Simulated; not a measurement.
# TaO3: freezing in a mode, part 2 of 3

This session takes TaO3 and sets out to freeze in mode 4 at growing amplitude.

DFT PBEsol, scalar-relativistic, plane waves, PAW. The steps go on from the part before.

**8. Changed: accuracy low, ecutwfc left out**

The input, input.yaml:

```yaml
crystal:
  lattice:
    - [3.9232468859, 0.0, 0.0]
    - [0.0, 3.9232468859, 0.0]
    - [0.0, 0.0, 3.9232468859]
  atoms:
    - { symbol: Ta, position: [0.4970548708, 0.4970548708, 0.5] }
    - { symbol: O, position: [0.0062739975, 0.5135176322, 0.5], spin: 0.2 }
    - { symbol: O, position: [0.5135176322, 0.5135176322, 0.0], spin: 0.2 }
    - { symbol: O, position: [0.5135176322, 0.0062739975, 0.5], spin: 0.2 }
kpoints:
  mp_grid: { grid: [12, 12, 12] }
hamiltonian:
  xc: pbesol
scf:
  occupations: { method: gaussian, width: 0.15 }
output:
  forces: true
  eigenvalues: true
  stress: true
magnetization:
  spin_polarized: true
accuracy: low
```

The run is started by

```
$ dft run input.yaml --threads 2 --pin off --max-ram 5120MiB --backend cpu --events-out ev --progress --plain --runs-dir out
```

The program printed:

```text
Warning: RAYON_NUM_THREADS=2 ignored (pool sized by the plan → 2); use --threads N
Engine: dft, aarch64-unknown-linux-gnu
Pseudopotentials: kind: paw
Pseudopotential: Ta, paw, valence charge 13, recommended cutoff 420 eV (normal), Ta.paw
Pseudopotential: O, paw, valence charge 6, recommended cutoff 420 eV (normal), O.paw
Functional definition: PBEsol
  exchange = pbesol_x
  correlation = pbesol_c
Crystal: 4 atoms, lattice volume = 60.386 Å³
Basis set: ecut = 420 eV, 1189 PW (Γ), exchange–correlation on 54×54×54 points (8 copies of the dense FFT grid, shifted against one another)
Bands: 20, of which v1, the nominal top of the filled ones, is band 16 counted from 1 (15 counted from 0)
Symmetry: 4 space group operations
Space group: Amm2 (ITA 38), of the structure as read, at distance tolerance 3.9e-5 Å
Magnetic group: BNS 38.187 (UNI 285), of the structure as read, at distance tolerance 3.9e-5 Å
k-points: 301 of 1728 (time reversal used)
Non-local potential: Ta, projectors of the file, l = 0: 3, l = 1: 2, l = 2: 2, l = 3: 1
Non-local potential: O, projectors of the file, l = 0: 2, l = 1: 2, l = 2: 1
PAW form: soft (Blöchl's): semilocal exchange-correlation on the pseudo side does not see the compensation charge
PAW frozen core: Ta, regenerated for the run's functional, and the local potential with it (the file was generated under x = pbe(κ = 0.804, μ = 0.2195149727645171), c = pbe(β = 0.06672455060314922))
PAW frozen core: O, regenerated for the run's functional, and the local potential with it (the file was generated under x = pbe(κ = 0.804, μ = 0.2195149727645171), c = pbe(β = 0.06672455060314922))
PAW one-centre angular grid: Ta, 590 points (default); XC on 64 Gauss nodes
PAW one-centre angular grid: O, 110 points (default); XC on 64 Gauss nodes
Initial density: superposition of atomic densities (chi_scale 0.1, normalization cell, long waves kept (reshape's long-wave potential 0.00 eV rms))
Starting moments: Σ|m| = 0.6 μB on 3 of 4 sites
Initial wavefunctions: pseudopotential atomic-orbital guess
Functional: x = pbesol(κ = 0.804, μ = 0.12345679012345678), c = pbesol(β = 0.046)
SCF iter   1: F=—  HF=-11486.119468 eV  |F-HF|=—  |Δ(HF+E_count)|=         —  Δρ=3.61e-2 (↑3.61e-2 ↓3.45e-2)  dr2=2.93e0  dr2_m=3.90e-2  M=0.158 μB ∫|m|=0.228 μB  β_m=0.30  ethr=3.10e-3  ⟨swp⟩=5.1  Hψ=57093  notcnv=0
Mixer restart at iter 1: flushing history
preconditioner: auto → Kerker (q_TF=auto, 2.441 Å⁻¹)  [metal: Δε(μ)=0.018 eV  Ē_g=10.991 eV  σ=0.150 eV  W_gap=0.07  n_scr=18 (ndim 8)  ℏωp=22.9 eV  f_vac=0.124  D(μ)=2.34/eV (n_scr^D=18)]
spin=Collinear: Kerker preconditioning applied to the charge; magnetization (m = ρ↑ − ρ↓) channel mixes plain (no charge-response kernel on spin).
SCF iter   2: F=—  HF=-11486.954066 eV  |F-HF|=—  |Δ(HF+E_count)|=   8.35e-1  Δρ=2.37e-2 (↑2.04e-2 ↓2.37e-2)  dr2=1.08e0  dr2_m=1.85e-2  M=0.170 μB ∫|m|=0.231 μB  β_m=0.48  ethr=3.10e-3  ⟨swp⟩=2.0  Hψ=19144  notcnv=0
SCF iter   3: F=—  HF=-11489.756071 eV  |F-HF|=—  |Δ(HF+E_count)|=    2.80e0  Δρ=1.16e-2 (↑9.56e-3 ↓1.16e-2)  dr2=2.88e-1  dr2_m=1.69e-3  M=0.191 μB ∫|m|=0.239 μB  β_m=0.74  ethr=3.10e-3  ⟨swp⟩=2.9  Hψ=23510  notcnv=0
SCF iter   4: F=—  HF=-11490.366154 eV  |F-HF|=—  |Δ(HF+E_count)|=   6.10e-1  Δρ=3.64e-3 (↑3.64e-3 ↓3.40e-3)  dr2=4.08e-2  dr2_m=4.86e-5  M=0.212 μB ∫|m|=0.254 μB  β_m=0.87  ethr=9.31e-4  ⟨swp⟩=2.6  Hψ=24340  notcnv=0
SCF iter   5: F=—  HF=-11490.377161 eV  |F-HF|=—  |Δ(HF+E_count)|=   1.10e-2  Δρ=1.49e-3 (↑1.08e-3 ↓1.49e-3)  dr2=7.04e-3  dr2_m=7.09e-5  M=0.230 μB ∫|m|=0.274 μB  β_m=0.93  ethr=1.32e-4  ⟨swp⟩=2.1  Hψ=19478  notcnv=0
SCF iter   6: F=—  HF=-11490.385896 eV  |F-HF|=—  |Δ(HF+E_count)|=   8.73e-3  Δρ=7.69e-4 (↑5.80e-4 ↓7.69e-4)  dr2=7.53e-4  dr2_m=1.81e-4  M=0.259 μB ∫|m|=0.307 μB  β_m=0.97  ethr=2.27e-5  ⟨swp⟩=2.1  Hψ=19059  notcnv=0
SCF iter   7: F=—  HF=-11490.387913 eV  |F-HF|=—  |Δ(HF+E_count)|=   2.02e-3  Δρ=8.99e-4 (↑8.99e-4 ↓6.50e-4)  dr2=6.74e-5  dr2_m=3.27e-4  M=0.303 μB ∫|m|=0.358 μB  β_m=0.98  ethr=2.43e-6  ⟨swp⟩=2.1  Hψ=21179  notcnv=0
SCF iter   8: F=—  HF=-11490.388205 eV  |F-HF|=—  |Δ(HF+E_count)|=   2.92e-4  Δρ=1.20e-3 (↑1.20e-3 ↓1.08e-3)  dr2=1.28e-5  dr2_m=7.16e-4  M=0.351 μB ∫|m|=0.415 μB  β_m=0.98  ethr=2.17e-7  ⟨swp⟩=2.0  Hψ=19219  notcnv=0
SCF iter   9: F=-11490.387903 eV  HF=-11490.388387 eV  |F-HF|=4.84e-4  |Δ(HF+E_count)|=   1.83e-4  Δρ=2.11e-3 (↑2.11e-3 ↓1.96e-3)  dr2=1.98e-5  dr2_m=2.29e-3  M=0.473 μB ∫|m|=0.555 μB  β_m=0.80  ethr=4.12e-8  ⟨swp⟩=3.0  Hψ=28226  notcnv=0
SCF iter  10: F=-11490.389521 eV  HF=-11490.390471 eV  |F-HF|=9.50e-4  |Δ(HF+E_count)|=   2.08e-3  Δρ=2.92e-3 (↑2.92e-3 ↓2.85e-3)  dr2=6.28e-6  dr2_m=4.60e-3  M=0.637 μB ∫|m|=0.746 μB  β_m=0.95  ethr=4.12e-8  ⟨swp⟩=3.7  Hψ=32291  notcnv=0
SCF iter  11: F=-11490.391769 eV  HF=-11490.391852 eV  |F-HF|=8.30e-5  |Δ(HF+E_count)|=   1.38e-3  Δρ=1.18e-3 (↑1.07e-3 ↓1.18e-3)  dr2=3.37e-5  dr2_m=6.96e-4  M=0.838 μB ∫|m|=0.997 μB  β_m=0.99  ethr=2.03e-8  ⟨swp⟩=4.1  Hψ=35400  notcnv=0
SCF iter  12: F=-11490.387618 eV  HF=-11490.388010 eV  |F-HF|=3.92e-4  |Δ(HF+E_count)|=   3.84e-3  Δρ=1.77e-3 (↑1.77e-3 ↓1.76e-3)  dr2=6.21e-7  dr2_m=1.72e-3  M=0.430 μB ∫|m|=0.506 μB  β_m=0.99  ethr=2.03e-8  ⟨swp⟩=5.0  Hψ=39489  notcnv=0  recentre
SCF iter  13: F=-11490.391924 eV  HF=-11490.391970 eV  |F-HF|=4.55e-5  |Δ(HF+E_count)|=   3.96e-3  Δρ=7.14e-4 (↑7.14e-4 ↓5.78e-4)  dr2=1.54e-5  dr2_m=2.28e-4  M=0.861 μB ∫|m|=1.031 μB  β_m=0.98  ethr=2.00e-9  ⟨swp⟩=5.3  Hψ=48614  notcnv=0
SCF iter  14: F=-11490.391881 eV  HF=-11490.392057 eV  |F-HF|=1.76e-4  |Δ(HF+E_count)|=   8.75e-5  Δρ=1.17e-3 (↑1.17e-3 ↓1.12e-3)  dr2=3.60e-6  dr2_m=7.31e-4  M=0.903 μB ∫|m|=1.093 μB  β_m=0.98  ethr=2.00e-9  ⟨swp⟩=4.3  Hψ=37866  notcnv=0  recentre
SCF iter  15: F=-11490.391653 eV  HF=-11490.392061 eV  |F-HF|=4.08e-4  |Δ(HF+E_count)|=   3.76e-6  Δρ=1.80e-3 (↑1.80e-3 ↓1.72e-3)  dr2=3.89e-6  dr2_m=1.71e-3  M=0.818 μB ∫|m|=0.973 μB  β_m=0.98  ethr=2.00e-9  ⟨swp⟩=5.5  Hψ=44289  notcnv=0  recentre
SCF iter  16: F=-11490.391965 eV  HF=-11490.391971 eV  |F-HF|=6.51e-6  |Δ(HF+E_count)|=   8.99e-5  Δρ=2.27e-4 (↑2.27e-4 ↓1.87e-4)  dr2=9.67e-7  dr2_m=2.37e-5  M=0.873 μB ∫|m|=1.049 μB  β_m=0.91  ethr=2.00e-9  ⟨swp⟩=4.2  Hψ=36842  notcnv=0
SCF iter  17: F=-11490.391968 eV  HF=-11490.391969 eV  |F-HF|=8.73e-8  |Δ(HF+E_count)|=   2.70e-6  Δρ=2.70e-5 (↑1.62e-5 ↓2.70e-5)  dr2=1.27e-7  dr2_m=2.44e-7  M=0.878 μB ∫|m|=1.056 μB  β_m=0.80  ethr=2.00e-9  ⟨swp⟩=3.4  Hψ=28302  notcnv=0
SCF iter  18: F=-11490.391969 eV  HF=-11490.391969 eV  |F-HF|=4.42e-9  |Δ(HF+E_count)|=  3.07e-10  Δρ=1.02e-5 (↑1.02e-5 ↓7.38e-6)  dr2=2.70e-8  dr2_m=3.92e-8  M=0.878 μB ∫|m|=1.057 μB  β_m=0.90  ethr=4.10e-10  ⟨swp⟩=2.1  Hψ=19122  notcnv=0
SCF iter  19: F=-11490.391969 eV  HF=-11490.391969 eV  |F-HF|=2.94e-9  |Δ(HF+E_count)|=   8.27e-9  Δρ=2.42e-6 (↑2.42e-6 ↓2.36e-6)  dr2=4.33e-9  dr2_m=2.65e-9  M=0.878 μB ∫|m|=1.057 μB  β_m=0.95  ethr=8.70e-11  ⟨swp⟩=2.0  Hψ=18409  notcnv=0
SCF iter  20: F=-11490.391969 eV  HF=-11490.391969 eV  |F-HF|=1.20e-9  |Δ(HF+E_count)|=   3.13e-9  Δρ=5.31e-7 (↑5.31e-7 ↓3.43e-7)  dr2=7.07e-10  dr2_m=2.86e-11  M=0.878 μB ∫|m|=1.057 μB  ethr=1.40e-11  ⟨swp⟩=1.5  Hψ=33917  notcnv=0
SCF 1 converged in 20 iterations: F = -11490.391969 eV  dr2 = 7.07e-10
at 3 of the mixer's solves, the last at iteration 10, it left a direction of its history that read negative out of its fit and stepped the other way along it
SCF converged after 20 iterations
Magnetization: 0.8781 μB (15.9391 up, 15.0609 down)
Absolute magnetization: 1.0565 μB (∫|ρ↑−ρ↓|, with the PAW one-centre terms)
Spin contamination: 0.0056 ħ² per cell (⟨S²⟩ above its minimum at these occupations)
Per-site moments (μB) at R_I (Å): [(-0.0353226487104682, 0.7946967146110784), (0.28093813336691775, 0.7946967146110784), (0.289888213063506, 0.8100464080324028), (0.2809381333669176, 0.7946967146110784)]
Free energy (F): -11490.391969 eV
Harris-Foulkes:  -11490.391969 eV  (|F-HF|=1.20e-9)
Internal energy: -11490.367336 eV  (E = F + TS)
E sigma→0 (E₀):  -11490.379652 eV
Entropy (-TS):   -0.024633 eV (-6.158 meV/atom)
Fermi energy:    4.181863 eV
--- Per-component energies (eV) ---
  E_band       = -342.185304
  E_kinetic    = 881.245776
  E_local      = -2549.790517  (includes V_loc(G=0)·N_el)
  E_nonlocal   = 162.769366
  E_hartree    = 931.830747
  E_xc         = -431.099378
  E_vxc        = -478.208608  (∫ρ·V_xc dr)
  E_paw        = -8729.299578  (= ΣΔE_a)
  E_vpaw       = -221.869046  (= ΣTr[D̂ρ^β])
  E_aug_tail   = 0.007199  (compensation charges beyond the density's cutoff)
  E_ewald      = -1756.350461
  E_core_change = 0.319510  (= ΣΔE_core)
  E_smearing   = -0.024633  (= −TS)
  E_closure    = 0.000000  (closes the sum)
  Σ components = -11490.391969   (vs F -11490.391969, Δ=0.00e0)
--- Forces (eV/Å), atoms counted from 1 ---
  atom   1  Ta     0.19183499     0.19183499     0.00000000
  atom   2  O     -0.04721396    -0.07215288     0.00000000
  atom   3  O     -0.07247128    -0.07247128     0.00000000
  atom   4  O     -0.07215288    -0.04721396     0.00000000
  max |Σ_I F_I| component: 3.13e-6 eV/Å
--- Stress (GPa, compression-positive) ---
        0.476173      -0.028687       0.000000
       -0.028687       0.476173       0.000000
        0.000000       0.000000      -0.166537
  P = ⅓ Tr σ = 0.2619 GPa (2.619 kbar)
--- Band table (eV; the first three rows and the last of 602) ---
  k-point 0 ↑: bands = ["-62.6075", "-29.1972", "-29.1920", "-29.1890", "-13.3834", "-12.6851", "-12.6800", "1.8152", "1.8217", "1.8339", "3.1782", "3.1947", "3.2121", "3.4766", "3.4822", "3.5428", "7.2868", "7.3712", "7.4026", "11.0294"]
  k-point 1 ↑: bands = ["-62.6075", "-29.1969", "-29.1969", "-29.1916", "-13.3508", "-12.6789", "-12.6410", "1.6663", "1.8258", "1.8298", "3.0643", "3.1148", "3.1942", "3.2884", "3.4692", "3.5083", "7.4048", "7.4859", "7.5353", "11.1430"]
  k-point 2 ↑: bands = ["-62.6073", "-29.2182", "-29.1961", "-29.1908", "-13.2777", "-12.6758", "-12.4981", "1.1925", "1.8155", "1.8158", "2.7442", "2.8843", "3.0050", "3.1498", "3.3994", "3.4708", "7.4178", "7.9880", "7.9943", "11.4412"]
  k-point 300 ↓: bands = ["-62.6424", "-29.3442", "-29.3391", "-29.3365", "-11.0686", "-11.0642", "-11.0562", "-1.0357", "-1.0356", "-0.9344", "0.3027", "0.3144", "0.3259", "4.8491", "4.8552", "4.8581", "11.4900", "11.5601", "11.5810", "13.8164"]
```

Wall time 82 s (2 threads of Arm Neoverse V2, shared host); peak memory 0.9 GiB.

| run | ending | energy change | pressure (GPa) | gap (eV) | abs. moment (μB) | force (eV/Å) | cycles | time |
| --- | --- | --- | --- | --- | --- | --- | --- | --- |
| step 7 | converged | 0 | 0.3 | 0.00 | 1.06 | 0.27 | 20 | 85 s |
| variant | converged | 0.0 meV/atom | 0.3 | 0.00 | 1.06 | 0.27 | 20 | 82 s |

The changed keys (accuracy and ecutwfc) make no visible difference here (energy 0.0 meV/atom).

(Part 2 of 3 ends here.)
